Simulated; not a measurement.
# ClF2H2HfN: inputs that go wrong

4 inputs were typed for ClF2H2HfN. Each is run as it stands; the log then has to tell whether the result can be used.

The runs use an electronic-structure code, Gaussian basis; the settings change from run to run.

### 1 The molecule

The geometry comes from an earlier relaxation with PBE0-D4 in a triple-zeta def2 set; it is a stationary point, not always the lowest conformer. Hf takes a core potential in def2 sets; no spin-orbit term is included.

SMILES `[NH2][Hf]([F])([F])[Cl]`, 7 atoms, charge 0, spin multiplicity 1.

Atoms are counted from 1 here; the program's logs count them from 0.

Bond lengths: N1–Hf2 2.008 Å, N1–H6 1.011 Å, N1–H7 1.011 Å, Hf2–F3 1.900 Å, Hf2–F4 1.900 Å, Hf2–Cl5 2.358 Å. Angles: Hf2–N1–H6 125.6°, Hf2–N1–H7 125.6°, H6–N1–H7 108.9°, N1–Hf2–F3 107.2°, N1–Hf2–F4 107.2°, N1–Hf2–Cl5 110.1°, F3–Hf2–F4 113.6°, F3–Hf2–Cl5 109.3°, F4–Hf2–Cl5 109.4°.

Geometry (Å):

```xyz
7

N     1.20324    0.01628    0.36477
Hf   -0.73869   -0.07703   -0.13693
F    -1.73316    0.58302    1.34173
F    -1.12167   -1.88884   -0.56312
Cl   -1.15497    1.27454   -2.02372
H     1.93020   -0.59430    0.01733
H     1.61505    0.68634    0.99993
```

### 2 Try 1

The input, in.yaml:

```yaml
crystal:
  periodic: [false, false, false]
  atoms:
    - {symbol: N, position_ang: [1.127876, -0.100612, 0.491970]}
    - {symbol: Hf, position_ang: [-0.712108, -0.352932, -0.181388]}
    - {symbol: F, position_ang: [-1.707289, 0.626144, 1.387454]}
    - {symbol: F, position_ang: [-1.103045, -1.791587, -0.652778]}
    - {symbol: Cl, position_ang: [-1.181832, 1.206756, -2.028902]}
    - {symbol: H, position_ang: [1.851422, -0.566122, 0.073538]}
    - {symbol: H, position_ang: [1.613700, 0.624097, 0.947685]}
basis:
  gaussian: {orbitals: ANO-RCC-VTZP}
total_charge: 1
magnetization: {spin_polarized: true, initial_magnetization: 1}
hamiltonian: {xc: {name: PBE-QIDH}}
accuracy: high
scf: {lower_state_search: full}
output: {forces: true}
```

Launch:

```console
dft run in.yaml --threads 4 --pin off --events-out ev --progress --plain --max-ram 10444MiB
```

The log of the run:

```text
Functional definition: PBE-QIDH
  name "PBE-QIDH"
  cite "Brémond, Sancho-García, Pérez-Jiménez & Adamo, J. Chem. Phys. 141, 031101 (2014) doi:10.1063/1.4890314"
  cite "Perdew, Burke & Ernzerhof, Phys. Rev. Lett. 77, 3865 (1996) doi:10.1103/PhysRevLett.77.3865"
  parameter a = 3^(-1/3)
  parameter c = 1/3
  exchange = (1 - a)*pbe_x + a*exact_x
  correlation = (1 - c)*pbe_c + c*(mp2_os + mp2_ss)
4834 factors; integrals over basis functions are off by at most 5.7e-9 eV
mean field evaluation 1: about -429778.0891 eV, gradient 6.7e1 eV
mean field evaluation 2: about -429778.1934 eV, gradient 6.7e1 eV
mean field evaluation 4: about -429791.5573 eV, gradient 1.7e1 eV
mean field evaluation 8: about -429792.4485 eV, gradient 1.2e0 eV
mean field evaluation 16: about -429792.8599 eV, gradient 1.6e0 eV
mean field evaluation 32: about -429771.4271 eV, gradient 5.5e1 eV
mean field evaluation 64: about -429787.1446 eV, gradient 7.0e0 eV
mean field evaluation 96: about -429665.4785 eV, gradient 2.1e2 eV
mean field evaluation 128: about -429793.2131 eV, gradient 1.8e-3 eV
mean field evaluation 160: about -429793.0344 eV, gradient 1.0e0 eV
mean field evaluation 192: about -429793.2131 eV, gradient 4.7e-7 eV
mean field evaluation 224: about -429793.2131 eV, gradient 4.0e-4 eV
mean field evaluation 256: about -429793.2069 eV, gradient 3.8e-1 eV
mean field evaluation 288: about -429793.2131 eV, gradient 7.0e-8 eV
mean field evaluation 320: about -429793.2131 eV, gradient 5.5e-5 eV
mean field evaluation 352: about -429793.2131 eV, gradient 9.6e-3 eV
mean field evaluation 384: about -429792.9286 eV, gradient 6.4e0 eV
mean field evaluation 416: about -429793.2131 eV, gradient 6.8e-7 eV
mean field evaluation 448: about -429793.2131 eV, gradient 1.1e-4 eV
mean field -429793.21311150 eV, -15794.6092575443 hartree, gradient 3.0e-8 eV, S^2 0.757241; 10 other end points of the search recorded, 0 dependent functions left out
Error: SIGTERM received: run cancelled behind 466 evaluations of the mean field
```

Wall time 8.3 min (4 threads of Arm Neoverse V2, shared host).

**Diagnosis.** The run was stopped at its time limit, after 466 evaluations of the mean field. It gives no final result. The size of the job: 7 atoms, 256 basis functions. What to do: allow more time or more cores. The input also asks for charge 1 and multiplicity 2, not those of the species named; set them back first. Its coordinates are also moved off the relaxed structure.

### 3 Try 2

The input, in.yaml:

```yaml
crystal:
  periodic: [false, false, false]
  atoms:
    - {symbol: N, position_ang: [1.203237, 0.016281, 0.364769]}
    - {symbol: Hf, position_ang: [-0.738690, -0.077034, -0.136931]}
    - {symbol: F, position_ang: [-1.733159, 0.583018, 1.341735]}
    - {symbol: F, position_ang: [-1.121666, -1.888839, -0.563116]}
    - {symbol: Cl, position_ang: [-1.154965, 1.274539, -2.023722]}
    - {symbol: H, position_ang: [1.930196, -0.594305, 0.017327]}
    - {symbol: H, position_ang: [1.615047, 0.686341, 0.999928]}
basis:
  gaussian: {orbitals: def2-SVP}
magnetization: {spin_polarized: true, initial_magnetization: 0}
hamiltonian: {xc: {name: PBE-QIDH}}
smearing: {width: 0.1}
output: {forces: true}
```

Launched as before.

The log of the run:

```text
Error: YAML parse error: error: line 15 column 1: unknown field `smearing`, expected one of crystal, accuracy, basis, kpoints, hamiltonian, magnetization, projection, total_charge, correlation, batch, efield, external_charges, scf, relax, neb, saddle, md, ramp, phonons, dielectric, real_time, elastic, magnetic_configurations, gw, evaluate, workflow, output, checkpoint, execution
  --> <input>:15:1
   |
13 | magnetization: {spin_polarized: true, initial_magnetization: 0}
14 | hamiltonian: {xc: {name: PBE-QIDH}}
15 | smearing: {width: 0.1}
   | ^ unknown field `smearing`, expected one of crystal, accuracy, basis, kpoints, hamiltonian, magnetization, projection, total_charge, correlation, batch, efield, external_charges, scf, relax, neb, saddle, md, ramp, phonons, dielectric, real_time, elastic, magnetic_configurations, gw, evaluate, workflow, output, checkpoint, execution
16 | output: {forces: true}
   |
```

It took 0.05 s on 4 threads of Arm Neoverse V2, shared host.

What is wrong: The program refused the input. The input holds a key that doesn't belong there. Cure: remove the key, or spell it as the input reference has it.

### 4 Try 3

The input, in.yaml:

```yaml
crystal:
  periodic: [false, false, false]
  atoms:
    - {symbol: N, position_ang: [1.345588, -0.060870, 0.464884]}
    - {symbol: Hf, position_ang: [-0.580146, 0.347348, -0.103000]}
    - {symbol: F, position_ang: [-1.697322, 0.475655, 1.160653]}
    - {symbol: F, position_ang: [-0.899599, -1.829367, -0.744164]}
    - {symbol: Cl, position_ang: [-0.980906, 1.238204, -2.073675]}
    - {symbol: H, position_ang: [1.990262, -0.694025, 0.004418]}
    - {symbol: H, position_ang: [1.684941, 0.608691, 0.982811]}
basis:
  gaussian: {orbitals: def2-TZVPP, nuclear_model: gaussian}
hamiltonian: {xc: {name: HF}, dispersion: d2}
output: {forces: true}
```

Same command.

The log of the run:

```text
Error: YAML parse error: error: line 13 column 43: hamiltonian.dispersion: `d2` is not `none`, `rvv10`, `d3bj`, `d3bjatm`, `d4` or a map `{method: …, s8: …, a1: …, a2_bohr: …}` (numbers without units, a2 in bohr) or `{method: …, functional: …}`
  --> <input>:13:43
   |
11 | basis:
12 |   gaussian: {orbitals: def2-TZVPP, nuclear_model: gaussian}
13 | hamiltonian: {xc: {name: HF}, dispersion: d2}
   |                                           ^ hamiltonian.dispersion: `d2` is not `none`, `rvv10`, `d3bj`, `d3bjatm`, `d4` or a map `{method: …, s8: …, a1: …, a2_bohr: …}` (numbers without units, a2 in bohr) or `{method: …, functional: …}`
14 | output: {forces: true}
   |
```

Wall time 0.05 s (4 threads of Arm Neoverse V2, shared host).

What is wrong: The program refused the input. d2 isn't among the dispersion terms that the program offers. Its coordinates are also moved off the relaxed structure. Fix: name d3bj, d3bjatm, d4 or rvv10, or leave the key out.

### 5 Try 4

The input, in.yaml:

```yaml
crystal:
  periodic: [false, false, false]
  atoms:
    - {symbol: N, position_ang: [1.241169, 0.081092, 0.332815]}
    - {symbol: Hf, position_ang: [-0.760419, -0.177737, -0.136523]}
    - {symbol: F, position_ang: [-1.598030, 0.733695, 1.278897]}
    - {symbol: F, position_ang: [-1.102627, -1.967494, -0.601640]}
    - {symbol: Cl, position_ang: [-1.113528, 1.359360, -2.034142]}
    - {symbol: H, position_ang: [2.008570, -0.520919, -0.035884]}
    - {symbol: H, position_ang: [1.614482, 0.539203, 0.939752]}
basis:
  gaussian: {orbitals: def2-SVPD, nuclear_model: gaussian}
magnetization: {spin_polarized: true, initial_magnetization: 8}
hamiltonian: {xc: {name: BLYP}, dispersion: d4}
output: {forces: true}
```

The command is unchanged.

The log of the run (excerpt; [...] marks lines left out):

```text
Functional definition: BLYP
  name "BLYP"
  cite "Becke, Phys. Rev. A 38, 3098 (1988) doi:10.1103/PhysRevA.38.3098"
  cite "Lee, Yang & Parr, Phys. Rev. B 37, 785 (1988) doi:10.1103/PhysRevB.37.785"
[...]
1269 factors; their error is unknown
[...]
mean field -20753.33332324 eV, -762.6709325143 hartree, gradient 2.6e-6 eV, S^2 20.006014; 10 other end points of the search recorded, 0 dependent functions left out
[...]
reference -20753.33365626 eV, -762.6709447529 hartree; 32, 24 occupied and 112, 120 virtual orbitals, 1269 factors
Total energy: -20753.60990522 eV, -762.6810967148 hartree
Atom 0 at     1.241169     0.081092     0.332815 Å, force    -2.512443    -5.523825    -7.691711 eV/Å
Atom 1 at    -0.760419    -0.177737    -0.136523 Å, force     0.492810    -1.131545    -1.461304 eV/Å
Atom 2 at    -1.598030     0.733695     1.278897 Å, force    -3.195722     3.601247     5.104165 eV/Å
Atom 3 at    -1.102627    -1.967494    -0.601640 Å, force    -1.395421    -5.880516    -1.706870 eV/Å
Atom 4 at    -1.113528     1.359360    -2.034142 Å, force    -0.593620     2.588901    -2.988595 eV/Å
Atom 5 at     2.008570    -0.520919    -0.035884 Å, force     1.710023    -1.830816    -1.463561 eV/Å
Atom 6 at     1.614482     0.539203     0.939752 Å, force     5.494373     8.176554    10.207876 eV/Å
Dipole moment:     0.115714     0.334288    -0.352675 e Å
```

Wall time 31 s (4 threads of Arm Neoverse V2, shared host); peak memory 0.44 GiB.

Diagnosis: It ended without an error, which proves nothing about the input. The spin is set far too high for this molecule. Its coordinates are also moved off the relaxed structure. It asks for 8 unpaired electrons; the ground state has 0. Its energy belongs to an excited spin state, not the ground state. Cure: set initial_magnetization back to that of the ground state.

### 6 How the tries ended

```csv
try,level,ended,cause,time
1,PBE-QIDH/ANO-RCC-VTZP,timeout,the time limit,8.3 min
2,PBE-QIDH/def2-SVP,refused,the input holds a key that doesn't belong there,0.05 s
3,HF/def2-TZVPP,refused,d2 isn't among the dispersion terms that the program offers,0.05 s
4,BLYP/def2-SVPD,converged,the spin is set far too high for this molecule,31 s
```

1 timeout, 2 refused, 1 converged. A refusal costs next to no computing time. The dangerous case is the input that converges on a wrong geometry, charge, spin, basis or grid: often only a look at the input shows it.
